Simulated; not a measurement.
# C3H9GaS3: one molecule under many settings

How do the results and run time of C3H9GaS3 respond when the settings are drawn wide?

Method: the settings change from run to run; program: unnamed code, Gaussian basis.

**1. The molecule**

An earlier PBE0-D4 in a triple-zeta def2 set relaxation fixed the geometry.

16 atoms, charge 0, spin multiplicity 1.

Atoms are counted from 1 here; the program's logs count them from 0.

Bond lengths: C1–S2 1.820 Å, C1–H8 1.089 Å, C1–H9 1.090 Å, C1–H10 1.089 Å, S2–Ga3 2.191 Å, Ga3–S4 2.191 Å, Ga3–S6 2.191 Å, S4–C5 1.820 Å, C5–H11 1.089 Å, C5–H12 1.089 Å, C5–H13 1.090 Å, S6–C7 1.820 Å, C7–H14 1.090 Å, C7–H15 1.089 Å, C7–H16 1.089 Å. Angles: S2–C1–H8 111.3°, S2–C1–H9 106.5°, S2–C1–H10 111.3°, H8–C1–H9 108.9°, H8–C1–H10 109.8°, H9–C1–H10 108.9°, C1–S2–Ga3 100.6°, S2–Ga3–S4 120.0°, S2–Ga3–S6 120.0°, S4–Ga3–S6 120.0°, Ga3–S4–C5 100.7°, S4–C5–H11 111.2°, S4–C5–H12 111.3°, S4–C5–H13 106.5°, H11–C5–H12 109.8°, H11–C5–H13 108.9°, H12–C5–H13 109.0°, Ga3–S6–C7 100.6° and more.

As a file:

```mol
C3H9GaS3
  3D, bonds by distance, orders not assigned

 16 15  0  0  0  0  0  0  0  0999 V2000
    1.8162   -0.2194    2.4973 C   0  0
    1.9782   -0.6013    0.7248 S   0  0
    0.0001    0.0019    0.0003 Ga  0  0
   -0.4950   -0.1996   -2.1248 S   0  0
    1.0585   -0.8974   -2.7677 C   0  0
   -1.4816    0.8062    1.4001 S   0  0
   -2.8747    1.1160    0.2703 C   0  0
    1.0197   -0.8035    2.9557 H   0  0
    2.7647   -0.4894    2.9607 H   0  0
    1.6340    0.8421    2.6573 H   0  0
    1.2785   -1.8599   -2.3085 H   0  0
    1.8924   -0.2149   -2.6110 H   0  0
    0.9147   -1.0408   -3.8383 H   0  0
   -3.6816    1.5254    0.8776 H   0  0
   -2.6071    1.8408   -0.4970 H   0  0
   -3.2167    0.1938   -0.1969 H   0  0
  1  2  8  0
  2  3  8  0
  3  4  8  0
  4  5  8  0
  3  6  8  0
  6  7  8  0
  1  8  8  0
  1  9  8  0
  1 10  8  0
  5 11  8  0
  5 12  8  0
  5 13  8  0
  7 14  8  0
  7 15  8  0
  7 16  8  0
M  END
```

**2. HSE06/pcseg-2**

Set apart from the defaults: D4 dispersion, the search for lower states set to light.

Contents of in.yaml:

```yaml
crystal:
  periodic: [false, false, false]
  atoms:
    - {symbol: C, position_ang: [1.816153, -0.219448, 2.497251]}
    - {symbol: S, position_ang: [1.978171, -0.601336, 0.724812]}
    - {symbol: Ga, position_ang: [0.000070, 0.001940, 0.000296]}
    - {symbol: S, position_ang: [-0.495023, -0.199625, -2.124847]}
    - {symbol: C, position_ang: [1.058456, -0.897382, -2.767655]}
    - {symbol: S, position_ang: [-1.481608, 0.806185, 1.400128]}
    - {symbol: C, position_ang: [-2.874739, 1.116034, 0.270297]}
    - {symbol: H, position_ang: [1.019712, -0.803510, 2.955722]}
    - {symbol: H, position_ang: [2.764714, -0.489412, 2.960715]}
    - {symbol: H, position_ang: [1.634003, 0.842092, 2.657260]}
    - {symbol: H, position_ang: [1.278503, -1.859903, -2.308478]}
    - {symbol: H, position_ang: [1.892353, -0.214880, -2.610997]}
    - {symbol: H, position_ang: [0.914715, -1.040810, -3.838285]}
    - {symbol: H, position_ang: [-3.681589, 1.525389, 0.877627]}
    - {symbol: H, position_ang: [-2.607149, 1.840838, -0.496985]}
    - {symbol: H, position_ang: [-3.216731, 0.193827, -0.196852]}
basis:
  gaussian: {orbitals: pcseg-2}
hamiltonian: {xc: {name: HSE06}, dispersion: d4}
scf: {lower_state_search: light}
output: {forces: true}
```

The run is started by

```console
$ dft run in.yaml --threads 2 --pin off --events-out ev --progress --plain --max-ram 32768MiB --backend cuda --devices 0, --max-vram 18GiB
```

Output, cut to the lines that bear on the results:

```text
Functional definition: HSE06
  name "HSE06"
  cite "Heyd, Scuseria & Ernzerhof, J. Chem. Phys. 118, 8207 (2003) doi:10.1063/1.1564060"
  cite "Krukau, Vydrov, Izmaylov & Scuseria, J. Chem. Phys. 125, 224106 (2006) doi:10.1063/1.2404663"
  cite "Heyd & Scuseria, J. Chem. Phys. 120, 7274 (2004) doi:10.1063/1.1668634"
  cite "Ernzerhof & Perdew, J. Chem. Phys. 109, 3313 (1998) doi:10.1063/1.476928"
  cite "Perdew, Burke & Ernzerhof, Phys. Rev. Lett. 77, 3865 (1996) doi:10.1103/PhysRevLett.77.3865"
  parent pbe
[...]
  # The whole range is PBE's own exchange, as in plane waves. The composition of these papers is wPBEh.
[...]
2189 factors; their error is unknown
143 factors; integrals over basis functions are off by at most 3.3e-7 eV
[...]
mean field -88125.97596224 eV, -3238.5698826805 hartree, gradient 3.3e-5 eV, S^2 0.000000; 0 other end points of the search recorded, 0 dependent functions left out
[...]
reference -88125.97602792 eV, -3238.5698850940 hartree; 53, 53 occupied and 308, 308 virtual orbitals, 2189 factors
Total energy: -88126.40086835 eV, -3238.5854976920 hartree
Atom 0 at     1.816153    -0.219448     2.497251 Å, force    -0.003188     0.010819     0.051041 eV/Å
Atom 1 at     1.978171    -0.601336     0.724812 Å, force     0.007406    -0.007617    -0.025852 eV/Å
Atom 2 at     0.000070     0.001940     0.000296 Å, force     0.004127    -0.001119    -0.001624 eV/Å
Atom 3 at    -0.495023    -0.199625    -2.124847 Å, force    -0.031338     0.011397     0.003257 eV/Å
Atom 4 at     1.058456    -0.897382    -2.767655 Å, force     0.047046    -0.020765    -0.015143 eV/Å
Atom 5 at    -1.481608     0.806185     1.400128 Å, force     0.020618    -0.003785     0.020778 eV/Å
Atom 6 at    -2.874739     1.116034     0.270297 Å, force    -0.042541     0.009947    -0.033061 eV/Å
Atom 7 at     1.019712    -0.803510     2.955722 Å, force     0.021507     0.015706    -0.008977 eV/Å
Atom 8 at     2.764714    -0.489412     2.960715 Å, force    -0.027008     0.007516    -0.012215 eV/Å
Atom 9 at     1.634003     0.842092     2.657260 Å, force     0.004989    -0.027652    -0.001415 eV/Å
Atom 10 at     1.278503    -1.859903    -2.308478 Å, force    -0.003350     0.025147    -0.014356 eV/Å
Atom 11 at     1.892353    -0.214880    -2.610997 Å, force    -0.020922    -0.019890    -0.006318 eV/Å
Atom 12 at     0.914715    -1.040810    -3.838285 Å, force     0.003811     0.004954     0.030749 eV/Å
Atom 13 at    -3.681589     1.525389     0.877627 Å, force     0.021899    -0.011422    -0.017436 eV/Å
Atom 14 at    -2.607149     1.840838    -0.496985 Å, force    -0.009433    -0.018561     0.019366 eV/Å
Atom 15 at    -3.216731     0.193827    -0.196852 Å, force     0.006380     0.025325     0.011206 eV/Å
Dipole moment:    -0.000701    -0.000849     0.000305 e Å
```

Wall time 6.5 s (1 × H100 (card shared with other runs) with 2 threads of AMD EPYC 7R13, shared host); peak host memory 1 GiB.

Largest force 0.055 eV/Å, dipole 0.01 D.

**3. RPBE/cc-pVDZ**

This run has unrestricted orbitals, D3(BJ) dispersion, the search for lower states set to light.

in.yaml, as its differences from that of step 2:

```diff
@@ -20,5 +20,5 @@
 basis:
-  gaussian: {orbitals: pcseg-2}
-hamiltonian: {xc: {name: HSE06}, dispersion: d4}
+  gaussian: {orbitals: cc-pVDZ}
+magnetization: {spin_polarized: true, initial_magnetization: 0}
+hamiltonian: {xc: {name: RPBE}, dispersion: d3bj}
 scf: {lower_state_search: light}
-output: {forces: true}
```

The run is started by

```console
$ dft run in.yaml --threads 2 --pin off --events-out ev --progress --plain --max-ram 32768MiB --backend cpu
```

Output:

```text
Functional definition: RPBE
  name "RPBE"
  cite "Hammer, Hansen & Nørskov, Phys. Rev. B 59, 7413 (1999) doi:10.1103/PhysRevB.59.7413"
  cite "Perdew, Burke & Ernzerhof, Phys. Rev. Lett. 77, 3865 (1996) doi:10.1103/PhysRevLett.77.3865"
  parameter kappa = 0.804
  parameter beta = 0.06672455060314922
  exchange = rpbe_x(kappa = kappa, mu = beta*pi^2/3)
  correlation = pbe_c(beta = beta)
2193 factors; their error is unknown
mean field evaluation 1: about -88125.5243 eV, gradient 5.2e1 eV
mean field evaluation 2: about -88103.7578 eV, gradient 7.8e1 eV
mean field evaluation 4: about -88139.1870 eV, gradient 4.9e0 eV
mean field evaluation 8: about -88139.3322 eV, gradient 2.4e-1 eV
mean field evaluation 16: about -88139.2614 eV, gradient 1.3e-4 eV
mean field -88139.26138147 eV, -3239.0581128321 hartree, gradient 6.2e-5 eV, S^2 0.000000; 0 other end points of the search recorded, 0 dependent functions left out
reference -88139.26142911 eV, -3239.0581145828 hartree; 53, 53 occupied and 115, 115 virtual orbitals, 2193 factors
Total energy: -88142.04868143 eV, -3239.1605442160 hartree
```

Run time: 7 s. Hardware: 2 threads of AMD EPYC 7R13, shared host.

⟨S²⟩ 0.000.

**4. wB97M-V/def2-TZVPP**

This run has charge -1, multiplicity 2, the search for lower states set to off.

in.yaml, as its differences from that of step 3:

```diff
@@ -20,5 +20,7 @@
 basis:
-  gaussian: {orbitals: cc-pVDZ}
-magnetization: {spin_polarized: true, initial_magnetization: 0}
-hamiltonian: {xc: {name: RPBE}, dispersion: d3bj}
-scf: {lower_state_search: light}
+  gaussian: {orbitals: def2-TZVPP}
+total_charge: -1
+magnetization: {spin_polarized: true, initial_magnetization: 1}
+hamiltonian: {xc: {name: wB97M-V}}
+scf: {lower_state_search: off}
+output: {forces: true}
```

The run is started by

```console
$ dft run in.yaml --threads 2 --pin off --events-out ev --progress --plain --max-ram 32768MiB --backend cuda --devices 0, --max-vram 18GiB
```

Output:

```text
Functional definition: wB97M-V
  name "wB97M-V"
  cite "Mardirossian & Head-Gordon, J. Chem. Phys. 144, 214110 (2016) doi:10.1063/1.4952647"
  cite "Becke, J. Chem. Phys. 107, 8554 (1997) doi:10.1063/1.475007"
  cite "Vydrov & Van Voorhis, J. Chem. Phys. 133, 244103 (2010) doi:10.1063/1.3521275"
  # Of w^i u^j: cxij and so on, Table III.
  parameter omega = 0.3/bohr
  parameter cx = 0.15
  parameter cx01 = 1.007
  parameter cx10 = 0.259
  parameter css00 = 0.443
  parameter css04 = -1.437
  parameter css10 = -4.535
  parameter css20 = -3.390
  parameter css43 = 4.278
  parameter cos00 = 1.000
  parameter cos10 = 1.358
  parameter cos20 = 2.924
  parameter cos21 = -8.812
  parameter cos60 = -1.390
  parameter cos61 = 9.142
  parameter b = 6.0
  parameter c = 0.01
  gx(w, u) = 1 - cx + cx01*u + cx10*w
  gss(w, u) = css00 + css04*u^4 + css10*w + css20*w^2 + css43*w^4*u^3
  gos(w, u) = cos00 + cos10*w + (cos20 + cos21*u)*w^2 + (cos60 + cos61*u)*w^6
  exchange = spin_sum(e_x_unif_sr(omega)*gx(b97_w, b97_u_x)) + cx*exact_x_sr(omega) + exact_x_lr(omega)
  correlation = spin_sum(e_c_pw_mod_same_spin*gss(b97_w, b97_u_same))
      + integral(e_c_pw_mod_opposite_spin*gos(b97_w_opposite, b97_u_opposite)) + vv10(b, c)
these checks for a lower state are left out or cut short: stability, starts, cluster_reference, orbital_swaps, neighbouring_geometries, increment
2347 factors; their error is unknown
518 factors; integrals over basis functions are off by at most 8.9e-6 eV
mean field evaluation 1: about -88133.9461 eV, gradient 3.3e1 eV
mean field evaluation 2: about -88135.2060 eV, gradient 3.3e1 eV
mean field evaluation 4: about -88138.8559 eV, gradient 1.7e0 eV
mean field evaluation 8: about -88138.8946 eV, gradient 1.0e-1 eV
mean field evaluation 16: about -88138.9916 eV, gradient 2.5e-2 eV
mean field -88140.01183085 eV, -3239.0856913378 hartree, gradient 2.1e-6 eV, S^2 0.754045; 0 other end points of the search recorded, 0 dependent functions left out
the calculation of the forces begins
reference -88140.01189213 eV, -3239.0856935899 hartree; 54, 53 occupied and 339, 340 virtual orbitals, 2347 factors
Total energy: -88140.01189213 eV, -3239.0856935899 hartree
Atom 0 at     1.816153    -0.219448     2.497251 Å, force     0.133131    -0.086870    -0.213705 eV/Å
Atom 1 at     1.978171    -0.601336     0.724812 Å, force     1.026933    -0.304103     0.412363 eV/Å
Atom 2 at     0.000070     0.001940     0.000296 Å, force    -0.000755    -0.009277     0.000391 eV/Å
Atom 3 at    -0.495023    -0.199625    -2.124847 Å, force    -0.230255    -0.112059    -1.120956 eV/Å
Atom 4 at     1.058456    -0.897382    -2.767655 Å, force    -0.247409     0.086566    -0.020880 eV/Å
Atom 5 at    -1.481608     0.806185     1.400128 Å, force    -0.795148     0.426616     0.704434 eV/Å
Atom 6 at    -2.874739     1.116034     0.270297 Å, force     0.115200    -0.000173     0.238164 eV/Å
Atom 7 at     1.019712    -0.803510     2.955722 Å, force    -0.063762     0.038761     0.005131 eV/Å
Atom 8 at     2.764714    -0.489412     2.960715 Å, force    -0.030906     0.021114     0.055178 eV/Å
Atom 9 at     1.634003     0.842092     2.657260 Å, force    -0.073301     0.014607     0.009943 eV/Å
Atom 10 at     1.278503    -1.859903    -2.308478 Å, force     0.049125     0.006687     0.056529 eV/Å
Atom 11 at     1.892353    -0.214880    -2.610997 Å, force     0.038523    -0.019341     0.060070 eV/Å
Atom 12 at     0.914715    -1.040810    -3.838285 Å, force     0.061947    -0.021125     0.004281 eV/Å
Atom 13 at    -3.681589     1.525389     0.877627 Å, force    -0.032092     0.001194    -0.058350 eV/Å
Atom 14 at    -2.607149     1.840838    -0.496985 Å, force     0.020020    -0.033533    -0.063878 eV/Å
Atom 15 at    -3.216731     0.193827    -0.196852 Å, force     0.028749    -0.009062    -0.068717 eV/Å
Dipole moment:    -0.000216    -0.000105     0.000111 e Å
Checks for a lower state left out: stability, starts, cluster_reference, orbital_swaps, neighbouring_geometries, increment
```

Wall time 10 s (1 × H100 (card shared with other runs) with 2 threads of AMD EPYC 7R13, shared host); peak host memory 1.3 GiB.

Largest force 1.150 eV/Å, ⟨S²⟩ 0.754.

**5. r2SCANh/def2-TZVPP**

Options: atoms shaken by 0.08 Å, D3(BJ) with three-body dispersion, high accuracy.

Contents of in.yaml:

```yaml
crystal:
  periodic: [false, false, false]
  atoms:
    - {symbol: C, position_ang: [2.039186, -0.192006, 2.533079]}
    - {symbol: S, position_ang: [1.886106, -0.735351, 0.678984]}
    - {symbol: Ga, position_ang: [-0.103232, -0.063485, -0.084240]}
    - {symbol: S, position_ang: [-0.521882, -0.388367, -2.197178]}
    - {symbol: C, position_ang: [1.083004, -0.882418, -2.678489]}
    - {symbol: S, position_ang: [-1.390882, 0.858107, 1.478925]}
    - {symbol: C, position_ang: [-2.951593, 1.256401, 0.388521]}
    - {symbol: H, position_ang: [1.070856, -0.802534, 2.829214]}
    - {symbol: H, position_ang: [2.716869, -0.496281, 2.954203]}
    - {symbol: H, position_ang: [1.725434, 0.691557, 2.743057]}
    - {symbol: H, position_ang: [1.462299, -1.812202, -2.200241]}
    - {symbol: H, position_ang: [2.005850, -0.311564, -2.728131]}
    - {symbol: H, position_ang: [0.841420, -1.075236, -3.799729]}
    - {symbol: H, position_ang: [-3.750071, 1.545392, 0.928920]}
    - {symbol: H, position_ang: [-2.566221, 2.016884, -0.480646]}
    - {symbol: H, position_ang: [-3.140083, 0.209914, -0.256425]}
basis:
  gaussian: {orbitals: def2-TZVPP}
hamiltonian: {xc: {name: r2SCANh}, dispersion: d3bjatm}
accuracy: high
```

The command is unchanged.

Output, cut to the lines that bear on the results:

```text
Functional definition: r2SCANh
  name "r2SCANh"
  cite "Bursch, Neugebauer, Ehlert & Grimme, J. Chem. Phys. 156, 134105 (2022) doi:10.1063/5.0086040"
  cite "Furness, Kaplan, Ning, Perdew & Sun, J. Phys. Chem. Lett. 11, 8208 (2020) doi:10.1021/acs.jpclett.0c02405"
  cite "Furness, Kaplan, Ning, Perdew & Sun, J. Phys. Chem. Lett. 11, 9248 (2020) doi:10.1021/acs.jpclett.0c03077"
  parent r2scan
[...]
6954 factors; integrals over basis functions are off by at most 1.6e-7 eV
[...]
mean field -88138.61346178 eV, -3239.0343022226 hartree, gradient 3.6e-8 eV, S^2 0.000000; 0 other end points of the search recorded, 0 dependent functions left out
reference -88138.61346282 eV, -3239.0343022608 hartree; 53, 53 occupied and 340, 340 virtual orbitals, 6954 factors
Total energy: -88138.77133051 eV, -3239.0401037913 hartree
```

Run time: 14 s. Hardware: 1 × H100 (card shared with other runs) with 2 threads of AMD EPYC 7R13, shared host; peak host memory 1.7 GiB.

**6. SPW92/def2-mTZVP**

Set apart from the defaults: coordinates scaled by 0.96, a grid of angular degree 11, relativity set to none, high accuracy.

Contents of in.yaml:

```yaml
crystal:
  periodic: [false, false, false]
  atoms:
    - {symbol: C, position_ang: [1.743507, -0.210670, 2.397361]}
    - {symbol: S, position_ang: [1.899044, -0.577282, 0.695820]}
    - {symbol: Ga, position_ang: [0.000067, 0.001863, 0.000284]}
    - {symbol: S, position_ang: [-0.475222, -0.191640, -2.039853]}
    - {symbol: C, position_ang: [1.016117, -0.861486, -2.656949]}
    - {symbol: S, position_ang: [-1.422343, 0.773938, 1.344123]}
    - {symbol: C, position_ang: [-2.759749, 1.071393, 0.259485]}
    - {symbol: H, position_ang: [0.978923, -0.771370, 2.837493]}
    - {symbol: H, position_ang: [2.654125, -0.469835, 2.842287]}
    - {symbol: H, position_ang: [1.568643, 0.808408, 2.550969]}
    - {symbol: H, position_ang: [1.227363, -1.785507, -2.216139]}
    - {symbol: H, position_ang: [1.816658, -0.206285, -2.506557]}
    - {symbol: H, position_ang: [0.878127, -0.999178, -3.684754]}
    - {symbol: H, position_ang: [-3.534325, 1.464373, 0.842522]}
    - {symbol: H, position_ang: [-2.502863, 1.767205, -0.477106]}
    - {symbol: H, position_ang: [-3.088062, 0.186074, -0.188978]}
basis:
  gaussian: {orbitals: def2-mTZVP, final_grid: {core_spheres: 5, valence_spheres: 4, degree: 11}}
hamiltonian: {xc: {name: SPW92}, pseudopotentials: {relativity: none}}
accuracy: high
```

The run is started by

```console
$ dft run in.yaml --threads 2 --pin off --events-out ev --progress --plain --max-ram 32768MiB --backend cpu
```

Output:

```text
Functional definition: SPW92
  name "SPW92"
  cite "Dirac, Proc. Camb. Phil. Soc. 26, 376 (1930) doi:10.1017/S0305004100016108"
  cite "Slater, Phys. Rev. 81, 385 (1951) doi:10.1103/PhysRev.81.385"
  cite "Perdew & Wang, Phys. Rev. B 45, 13244 (1992) doi:10.1103/PhysRevB.45.13244"
  exchange = slater_x
  correlation = pw_c
3869 factors; integrals over basis functions are off by at most 4.3e-8 eV
mean field evaluation 1: about -87896.0822 eV, gradient 1.1e2 eV
mean field evaluation 2: about -87858.4678 eV, gradient 1.6e2 eV
mean field evaluation 4: about -87919.8060 eV, gradient 1.6e1 eV
mean field evaluation 8: about -87920.3502 eV, gradient 1.0e0 eV
mean field evaluation 16: about -87920.3531 eV, gradient 1.2e-3 eV
mean field -87920.35306169 eV, -3231.0133804615 hartree, gradient 2.4e-8 eV, S^2 0.000000; 0 other end points of the search recorded, 0 dependent functions left out
reference -87920.35307021 eV, -3231.0133807744 hartree; 53, 53 occupied and 133, 133 virtual orbitals, 3869 factors
Total energy: -87920.35307021 eV, -3231.0133807744 hartree
```

Run time: 7.5 s. Hardware: 2 threads of AMD EPYC 7R13, shared host.

**7. PBE0/def2-SVP**

Options: multiplicity 3, D3(BJ) with three-body dispersion.

Contents of in.yaml:

```yaml
crystal:
  periodic: [false, false, false]
  atoms:
    - {symbol: C, position_ang: [1.816153, -0.219448, 2.497251]}
    - {symbol: S, position_ang: [1.978171, -0.601336, 0.724812]}
    - {symbol: Ga, position_ang: [0.000070, 0.001940, 0.000296]}
    - {symbol: S, position_ang: [-0.495023, -0.199625, -2.124847]}
    - {symbol: C, position_ang: [1.058456, -0.897382, -2.767655]}
    - {symbol: S, position_ang: [-1.481608, 0.806185, 1.400128]}
    - {symbol: C, position_ang: [-2.874739, 1.116034, 0.270297]}
    - {symbol: H, position_ang: [1.019712, -0.803510, 2.955722]}
    - {symbol: H, position_ang: [2.764714, -0.489412, 2.960715]}
    - {symbol: H, position_ang: [1.634003, 0.842092, 2.657260]}
    - {symbol: H, position_ang: [1.278503, -1.859903, -2.308478]}
    - {symbol: H, position_ang: [1.892353, -0.214880, -2.610997]}
    - {symbol: H, position_ang: [0.914715, -1.040810, -3.838285]}
    - {symbol: H, position_ang: [-3.681589, 1.525389, 0.877627]}
    - {symbol: H, position_ang: [-2.607149, 1.840838, -0.496985]}
    - {symbol: H, position_ang: [-3.216731, 0.193827, -0.196852]}
basis:
  gaussian: {orbitals: def2-SVP}
magnetization: {spin_polarized: true, initial_magnetization: 2}
hamiltonian: {xc: {name: PBE0}, dispersion: d3bjatm}
output: {forces: true}
```

Same command.

Output, cut to the lines that bear on the results:

```text
Functional definition: PBE0
  name "PBE0"
  cite "Adamo & Barone, J. Chem. Phys. 110, 6158 (1999) doi:10.1063/1.478522"
  cite "Perdew, Burke & Ernzerhof, Phys. Rev. Lett. 77, 3865 (1996) doi:10.1103/PhysRevLett.77.3865"
  parent pbe
[...]
1705 factors; integrals over basis functions are off by at most 1.3e-3 eV
[...]
mean field -88098.83074723 eV, -3237.5723144283 hartree, gradient 7.6e-6 eV, S^2 2.005540; 16 other end points of the search recorded, 0 dependent functions left out
[...]
reference -88098.83078451 eV, -3237.5723157984 hartree; 54, 52 occupied and 119, 121 virtual orbitals, 1705 factors
Total energy: -88099.27559440 eV, -3237.5886622604 hartree
Atom 0 at     1.816153    -0.219448     2.497251 Å, force     0.447720    -0.254689    -0.487345 eV/Å
Atom 1 at     1.978171    -0.601336     0.724812 Å, force     0.876177    -0.181605     0.776693 eV/Å
[...]
Atom 6 at    -2.874739     1.116034     0.270297 Å, force     0.403183    -0.036397     0.622187 eV/Å
Atom 7 at     1.019712    -0.803510     2.955722 Å, force    -0.377090    -0.201852     0.052061 eV/Å
Atom 8 at     2.764714    -0.489412     2.960715 Å, force     0.246241    -0.066065     0.143601 eV/Å
Atom 9 at     1.634003     0.842092     2.657260 Å, force    -0.153230     0.399016    -0.056745 eV/Å
Atom 10 at     1.278503    -1.859903    -2.308478 Å, force     0.062821    -0.336534     0.213900 eV/Å
Atom 11 at     1.892353    -0.214880    -2.610997 Å, force     0.285928     0.263793     0.102601 eV/Å
Atom 12 at     0.914715    -1.040810    -3.838285 Å, force    -0.009667    -0.048763    -0.291189 eV/Å
Atom 13 at    -3.681589     1.525389     0.877627 Å, force    -0.221452     0.111246     0.160897 eV/Å
Atom 14 at    -2.607149     1.840838    -0.496985 Å, force     0.194899     0.235576    -0.359531 eV/Å
Atom 15 at    -3.216731     0.193827    -0.196852 Å, force    -0.041526    -0.402893    -0.243932 eV/Å
Dipole moment:     0.211536    -0.055685     0.125750 e Å
```

It took 77 s on 2 threads of AMD EPYC 7R13, shared host; peak memory 0.93 GiB.

Largest force 1.285 eV/Å, dipole 1.21 D, ⟨S²⟩ 2.006.

[end of part 1 of 2]
